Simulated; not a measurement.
# C₂H₄ClSi radical: single points with varied inputs, part 2 of 2

Gaussian basis; the settings change from run to run. Earlier steps stand in the parts before.

### Step 7. wPBEh/def2-SVP

This run has a point charge of -1.00 e beside it.

in.yaml reads:

```yaml
crystal:
  periodic: [false, false, false]
  atoms:
    - {symbol: C, position_ang: [0.647011, 1.027041, -0.659687]}
    - {symbol: C, position_ang: [0.628526, -0.066651, 0.105419]}
    - {symbol: Si, position_ang: [-0.903645, -0.642571, 0.947130]}
    - {symbol: Cl, position_ang: [-1.031598, -2.697935, 0.941341]}
    - {symbol: H, position_ang: [-0.256920, 1.588171, -0.880595]}
    - {symbol: H, position_ang: [1.563892, 1.404865, -1.102498]}
    - {symbol: H, position_ang: [1.561275, -0.591005, 0.301565]}
    - {symbol: H, position_ang: [-2.116341, -0.079115, 0.291527]}
basis:
  gaussian: {orbitals: def2-SVP, point_charges: [{charge: -1.00, position_ang: [4.446, 0.298, 0.075]}]}
magnetization: {spin_polarized: true, initial_magnetization: 1}
hamiltonian: {xc: {name: wPBEh}}
```

Command:

```sh
dft run in.yaml --threads 4 --pin off --events-out ev --progress --plain --max-ram 10444MiB
```

Output:

```text
Functional definition: wPBEh
  name "wPBEh"
  cite "Heyd, Scuseria & Ernzerhof, J. Chem. Phys. 118, 8207 (2003) doi:10.1063/1.1564060"
  cite "Krukau, Vydrov, Izmaylov & Scuseria, J. Chem. Phys. 125, 224106 (2006) doi:10.1063/1.2404663"
  cite "Heyd & Scuseria, J. Chem. Phys. 120, 7274 (2004) doi:10.1063/1.1668634"
  cite "Ernzerhof & Perdew, J. Chem. Phys. 109, 3313 (1998) doi:10.1063/1.476928"
  cite "Perdew, Burke & Ernzerhof, Phys. Rev. Lett. 77, 3865 (1996) doi:10.1103/PhysRevLett.77.3865"
  parent pbe
  parameter a = 0.25
  parameter omega = 0.11/bohr
  exchange = wpbe_x - a*pbe_x_sr(omega) + a*exact_x_sr(omega)
  correlation = pbe_c
822 factors; integrals over basis functions are off by at most 1.3e-3 eV
83 factors; integrals over basis functions are off by at most 3.6e-7 eV
mean field evaluation 1: about -22515.5376 eV, gradient 3.3e1 eV
mean field evaluation 2: about -22495.0770 eV, gradient 6.1e1 eV
mean field evaluation 4: about -22522.0181 eV, gradient 3.6e0 eV
mean field evaluation 8: about -22522.2134 eV, gradient 6.0e-1 eV
mean field evaluation 16: about -22522.2161 eV, gradient 2.1e-3 eV
mean field -22522.21605871 eV, -827.6761740512 hartree, gradient 5.9e-5 eV, S^2 0.757346; 0 other end points of the search recorded, 0 dependent functions left out
reference -22522.21609093 eV, -827.6761752351 hartree; 24, 23 occupied and 60, 61 virtual orbitals, 822 factors
Total energy: -22522.21609093 eV, -827.6761752351 hartree
```

Wall time 1.6 s (4 threads of Intel Xeon Platinum 8175M at 2.50GHz, shared host).

⟨S²⟩ 0.757.

### Step 8. RPBE/6-31G

Set apart from the defaults: multiplicity 4, restricted open-shell orbitals, atoms shaken by 0.03 Å, D3(BJ) dispersion.

in.yaml reads:

```yaml
crystal:
  periodic: [false, false, false]
  atoms:
    - {symbol: C, position_ang: [0.679794, 1.044969, -0.622334]}
    - {symbol: C, position_ang: [0.582820, -0.093766, 0.105969]}
    - {symbol: Si, position_ang: [-0.899021, -0.626634, 0.927083]}
    - {symbol: Cl, position_ang: [-1.056979, -2.754792, 0.940042]}
    - {symbol: H, position_ang: [-0.237406, 1.592726, -0.945301]}
    - {symbol: H, position_ang: [1.594144, 1.330742, -1.142218]}
    - {symbol: H, position_ang: [1.542216, -0.554441, 0.313598]}
    - {symbol: H, position_ang: [-2.042276, -0.108557, 0.301623]}
basis:
  gaussian: {orbitals: 6-31G}
magnetization: {spin_polarized: false, initial_magnetization: 3}
hamiltonian: {xc: {name: RPBE}, dispersion: d3bj}
```

The command is unchanged.

Output:

```text
Functional definition: RPBE
  name "RPBE"
  cite "Hammer, Hansen & Nørskov, Phys. Rev. B 59, 7413 (1999) doi:10.1103/PhysRevB.59.7413"
  cite "Perdew, Burke & Ernzerhof, Phys. Rev. Lett. 77, 3865 (1996) doi:10.1103/PhysRevLett.77.3865"
  parameter kappa = 0.804
  parameter beta = 0.06672455060314922
  exchange = rpbe_x(kappa = kappa, mu = beta*pi^2/3)
  correlation = pbe_c(beta = beta)
662 factors; integrals over basis functions are off by at most 2.4e-4 eV
mean field evaluation 1: about -22513.0419 eV, gradient 6.3e1 eV
mean field evaluation 2: about -22513.0275 eV, gradient 6.3e1 eV
mean field evaluation 4: about -22523.3313 eV, gradient 2.8e1 eV
mean field evaluation 8: about -22529.4492 eV, gradient 3.6e0 eV
mean field evaluation 16: about -22529.5483 eV, gradient 6.6e-2 eV
mean field evaluation 32: about -22529.2338 eV, gradient 7.7e0 eV
mean field evaluation 64: about -22521.6993 eV, gradient 6.4e0 eV
mean field -22529.54726845 eV, -827.9455910398 hartree, gradient 1.4e-5 eV, S^2 3.750000; 5 other end points of the search recorded, 0 dependent functions left out
reference -22529.54730038 eV, -827.9455922134 hartree; 25, 22 occupied and 27, 30 virtual orbitals, 662 factors
Total energy: -22530.77348837 eV, -827.9906537907 hartree
```

Run time: 1.6 s. Hardware: 4 threads of Intel Xeon Platinum 8175M at 2.50GHz, shared host.

### Step 9. wPBEh/aug-cc-pVDZ

in.yaml reads:

```yaml
crystal:
  periodic: [false, false, false]
  atoms:
    - {symbol: C, position_ang: [0.647011, 1.027041, -0.659687]}
    - {symbol: C, position_ang: [0.628526, -0.066651, 0.105419]}
    - {symbol: Si, position_ang: [-0.903645, -0.642571, 0.947130]}
    - {symbol: Cl, position_ang: [-1.031598, -2.697935, 0.941341]}
    - {symbol: H, position_ang: [-0.256920, 1.588171, -0.880595]}
    - {symbol: H, position_ang: [1.563892, 1.404865, -1.102498]}
    - {symbol: H, position_ang: [1.561275, -0.591005, 0.301565]}
    - {symbol: H, position_ang: [-2.116341, -0.079115, 0.291527]}
basis:
  gaussian: {orbitals: aug-cc-pVDZ}
magnetization: {spin_polarized: true, initial_magnetization: 1}
hamiltonian: {xc: {name: wPBEh}}
output: {forces: true}
```

Launched as before.

Output:

```text
Functional definition: wPBEh
  name "wPBEh"
  cite "Heyd, Scuseria & Ernzerhof, J. Chem. Phys. 118, 8207 (2003) doi:10.1063/1.1564060"
  cite "Krukau, Vydrov, Izmaylov & Scuseria, J. Chem. Phys. 125, 224106 (2006) doi:10.1063/1.2404663"
  cite "Heyd & Scuseria, J. Chem. Phys. 120, 7274 (2004) doi:10.1063/1.1668634"
  cite "Ernzerhof & Perdew, J. Chem. Phys. 109, 3313 (1998) doi:10.1063/1.476928"
  cite "Perdew, Burke & Ernzerhof, Phys. Rev. Lett. 77, 3865 (1996) doi:10.1103/PhysRevLett.77.3865"
  parent pbe
  parameter a = 0.25
  parameter omega = 0.11/bohr
  exchange = wpbe_x - a*pbe_x_sr(omega) + a*exact_x_sr(omega)
  correlation = pbe_c
1358 factors; integrals over basis functions are off by at most 6.8e-4 eV
205 factors; integrals over basis functions are off by at most 8.6e-7 eV
mean field evaluation 1: about -22514.4344 eV, gradient 4.9e1 eV
mean field evaluation 2: about -22425.3773 eV, gradient 1.2e2 eV
mean field evaluation 4: about -22529.9410 eV, gradient 6.4e0 eV
mean field evaluation 8: about -22530.2718 eV, gradient 2.7e-1 eV
mean field evaluation 16: about -22530.2724 eV, gradient 1.1e-3 eV
mean field -22530.27240339 eV, -827.9722392574 hartree, gradient 6.1e-5 eV, S^2 0.757251; 0 other end points of the search recorded, 0 dependent functions left out
the calculation of the forces begins
reference -22530.27249355 eV, -827.9722425707 hartree; 24, 23 occupied and 112, 113 virtual orbitals, 1358 factors
Total energy: -22530.27249355 eV, -827.9722425707 hartree
Atom 0 at     0.647011     1.027041    -0.659687 Å, force    -0.010384     0.279155    -0.182827 eV/Å
Atom 1 at     0.628526    -0.066651     0.105419 Å, force     0.083930    -0.242438     0.126088 eV/Å
Atom 2 at    -0.903645    -0.642571     0.947130 Å, force    -0.063273     0.457937     0.228119 eV/Å
Atom 3 at    -1.031598    -2.697935     0.941341 Å, force    -0.048450    -0.645082     0.006466 eV/Å
Atom 4 at    -0.256920     1.588171    -0.880595 Å, force    -0.189040     0.129277    -0.052327 eV/Å
Atom 5 at     1.563892     1.404865    -1.102498 Å, force     0.202419     0.082600    -0.098614 eV/Å
Atom 6 at     1.561275    -0.591005     0.301565 Å, force     0.203085    -0.128497     0.053954 eV/Å
Atom 7 at    -2.116341    -0.079115     0.291527 Å, force    -0.178287     0.067048    -0.080859 eV/Å
Dipole moment:     0.159634     0.359109    -0.128482 e Å
```

Wall time 4.3 s (4 threads of Intel Xeon Platinum 8175M at 2.50GHz, shared host); peak memory 0.47 GiB.

Largest force 0.647 eV/Å, dipole 1.99 D, ⟨S²⟩ 0.757.

### Step 10. revPBE/cc-pVTZ

Options: restricted open-shell orbitals, atoms shaken by 0.03 Å, D3(BJ) with three-body dispersion.

in.yaml reads:

```yaml
crystal:
  periodic: [false, false, false]
  atoms:
    - {symbol: C, position_ang: [0.650523, 1.003809, -0.619896]}
    - {symbol: C, position_ang: [0.616811, -0.035837, 0.108974]}
    - {symbol: Si, position_ang: [-0.935371, -0.590717, 0.901345]}
    - {symbol: Cl, position_ang: [-0.986444, -2.699808, 0.965623]}
    - {symbol: H, position_ang: [-0.211665, 1.651221, -0.885737]}
    - {symbol: H, position_ang: [1.563547, 1.369215, -1.082649]}
    - {symbol: H, position_ang: [1.521232, -0.623075, 0.312802]}
    - {symbol: H, position_ang: [-2.149860, -0.093377, 0.290605]}
basis:
  gaussian: {orbitals: cc-pVTZ}
magnetization: {spin_polarized: false, initial_magnetization: 1}
hamiltonian: {xc: {name: revPBE}, dispersion: d3bjatm}
```

Same command.

Output:

```text
Functional definition: revPBE
  name "revPBE"
  cite "Zhang & Yang, Phys. Rev. Lett. 80, 890 (1998) doi:10.1103/PhysRevLett.80.890"
  cite "Perdew, Burke & Ernzerhof, Phys. Rev. Lett. 77, 3865 (1996) doi:10.1103/PhysRevLett.77.3865"
  parameter kappa = 1.245
  parameter beta = 0.06672455060314922
  exchange = pbe_x(kappa = kappa, mu = beta*pi^2/3)
  correlation = pbe_c(beta = beta)
1116 factors; their error is unknown
mean field evaluation 1: about -22517.3845 eV, gradient 7.8e1 eV
mean field evaluation 2: about -22357.0344 eV, gradient 1.9e2 eV
mean field evaluation 4: about -22534.9540 eV, gradient 1.6e1 eV
mean field evaluation 8: about -22535.7737 eV, gradient 2.5e-1 eV
mean field evaluation 16: about -22535.7344 eV, gradient 1.7e-4 eV
mean field evaluation 32: about -22513.6509 eV, gradient 3.4e1 eV
mean field -22535.73436107 eV, -828.1729624999 hartree, gradient 6.2e-5 eV, S^2 0.750000; 1 other end points of the search recorded, 0 dependent functions left out
reference -22535.73441027 eV, -828.1729643080 hartree; 24, 23 occupied and 160, 161 virtual orbitals, 1116 factors
Total energy: -22536.20816454 eV, -828.1903744563 hartree
```

It took 2.9 s on 4 threads of Intel Xeon Platinum 8175M at 2.50GHz, shared host; peak memory 0.36 GiB.

### Step 11. All runs side by side

```
                level  charge  multiplicity               geometry  functions  energy (eV)   time
    r2SCAN/cc-pVTZ-DK       0             2                relaxed        184   -22593.658  3.6 s
B2GP-PLYP/aug-pcseg-2       0             2                relaxed        284   -22528.853   18 s
    B97M-V/def2-TZVPD       1             1                 shaken        199   -22527.189  5.5 s
   r2SCAN50/def2-TZVP       0             2                relaxed        160   -22536.840  6.5 s
      RPBE/def2-mTZVP       0             2                 shaken         94   -22536.776  1.4 s
       wPBEh/def2-SVP       0             2  relaxed, point charge         84   -22522.216  1.6 s
           RPBE/6-31G       0             4                 shaken         52   -22530.773  1.6 s
    wPBEh/aug-cc-pVDZ       0             2                relaxed        136   -22530.272  4.3 s
       revPBE/cc-pVTZ       0             2                 shaken        184   -22536.208  2.9 s
```

### Step 12. Summary of results

What follows sums up all 2 parts.

```
                                         quantity                        value
                                             runs                            9
                                         quickest       RPBE/def2-mTZVP, 1.4 s
                                          slowest  B2GP-PLYP/aug-pcseg-2, 18 s
spread of total energies, same state and geometry                      64.8 eV
                  dipole, same state and geometry               1.86 to 2.02 D
```

**Reading.** B2GP-PLYP/aug-pcseg-2 took 13 times as long as RPBE/def2-mTZVP. The jobs differ in tasks and options as well as level. The totals spread over 65 eV; they can't be compared across methods or bases. Some of these runs are scalar-relativistic and others not, which shifts the totals of all-electron atoms past neon by eV; core potentials, where a basis has them, take the core out of the total altogether. At the PBE0-D4/def2-TZVP geometry and in the same state, runs without warnings or point charges leave forces up to 0.65 eV/Å (wPBEh/aug-cc-pVDZ). At that geometry and state the dipole changes by 9 % between the lowest and highest value.
